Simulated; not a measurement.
# ZrPRu: one candidate structure

Where does ZrPRu go from the start given, structure listed in a database for this formula (Pnma, No. 62)?

Method: DFT PBE, scalar-relativistic, plane waves, PAW.

## (1) The system as given

Symmetry: Pnma, No. 62, orthorhombic system. The conventional cell has a = 6.452 Å, b = 3.883 Å, c = 7.314 Å, α = 90.00°, β = 90.00°, γ = 90.00°. Zr (site symmetry m) is surrounded by 5 P at 2.75 to 2.76 Å and 6 Ru at 2.90 to 3.00 Å. Around P (site symmetry m) lie 4 Ru at 2.40 to 2.46 Å and 5 Zr at 2.75 to 2.76 Å. Around Ru (site symmetry m) lie 4 P at 2.40 to 2.46 Å.

Structure file:

```
Zr P Ru
1.0
     6.45151    0.00000    0.00000
     0.00000    3.88284    0.00000
     0.00000    0.00000    7.31374
Zr P Ru
4 4 4
Direct
  0.52105 0.75000 0.31829
  0.97895 0.25000 0.81829
  0.02105 0.75000 0.18171
  0.47895 0.25000 0.68171
  0.72402 0.25000 0.12061
  0.22402 0.25000 0.37939
  0.27598 0.75000 0.87939
  0.77598 0.75000 0.62061
  0.34911 0.25000 0.06099
  0.84911 0.25000 0.43901
  0.15089 0.75000 0.56099
  0.65089 0.75000 0.93901
```

## (2) A first look at the start

Input file input.yaml:

```yaml
crystal:
  lattice:
    - [6.45151209, 0.0, 0.0]
    - [0.0, 3.88284096, 0.0]
    - [0.0, 0.0, 7.31373868]
  atoms:
    - { symbol: Zr, position: [0.52104925, 0.75, 0.31829143] }
    - { symbol: Zr, position: [0.97895075, 0.25, 0.81829143] }
    - { symbol: Zr, position: [0.02104925, 0.75, 0.18170857] }
    - { symbol: Zr, position: [0.47895075, 0.25, 0.68170857] }
    - { symbol: P, position: [0.72402085, 0.25, 0.12061058] }
    - { symbol: P, position: [0.22402085, 0.25, 0.37938942] }
    - { symbol: P, position: [0.27597915, 0.75, 0.87938942] }
    - { symbol: P, position: [0.77597915, 0.75, 0.62061058] }
    - { symbol: Ru, position: [0.34910665, 0.25, 0.0609926] }
    - { symbol: Ru, position: [0.84910665, 0.25, 0.4390074] }
    - { symbol: Ru, position: [0.15089335, 0.75, 0.5609926] }
    - { symbol: Ru, position: [0.65089335, 0.75, 0.9390074] }
basis:
  ecutwfc: 420
kpoints:
  mp_grid: { grid: [4, 6, 4] }
hamiltonian:
  xc: pbe
scf:
  occupations: { method: gaussian, width: 0.1 }
  lower_state_search: "off"
output:
  forces: true
  stress: true
  eigenvalues: true
```

Run with:

```sh
$ dft run input.yaml --threads 1 --pin off --max-ram 2560MiB --backend cpu --events-out ev --progress --plain --runs-dir out
```

What it wrote, cut to the lines that bear on the results:

```text
[...]
SCF converged after 6 iterations
Free energy (F): -43286.542939 eV
[...]
E sigma→0 (E₀):  -43286.524874 eV
Entropy (-TS):   -0.036129 eV (-3.011 meV/atom)
Fermi energy:    17.849631 eV
[...]
--- Forces (eV/Å), atoms counted from 1 ---
  atom   1  Zr     0.00742437     0.00000000     0.05473632
  atom   2  Zr    -0.00742437     0.00000000     0.05473632
  atom   3  Zr     0.00742437     0.00000000    -0.05473632
  atom   4  Zr    -0.00742437     0.00000000    -0.05473632
  atom   5  P      0.04937988     0.00000000     0.03123946
  atom   6  P      0.04937988    -0.00000000    -0.03123946
  atom   7  P     -0.04937988    -0.00000000    -0.03123946
  atom   8  P     -0.04937988     0.00000000     0.03123946
[...]
--- Stress (GPa, compression-positive) ---
        1.563095       0.000000       0.000000
        0.000000       1.737897       0.000000
        0.000000       0.000000       2.594027
  P = ⅓ Tr σ = 1.9650 GPa (19.650 kbar)
--- Band table (eV; the first three rows and the last of 36) ---
[...]
```

Wall time 23 s (1 thread of Arm Neoverse V2, shared host); peak memory 0.67 GiB.

Read-out: pressure 2.0 GPa, largest force 0.06 eV/Å, gap on this mesh none (metal). By this gap the next run takes a mesh of 6×10×6.

(Continued in part 2 of 2.)
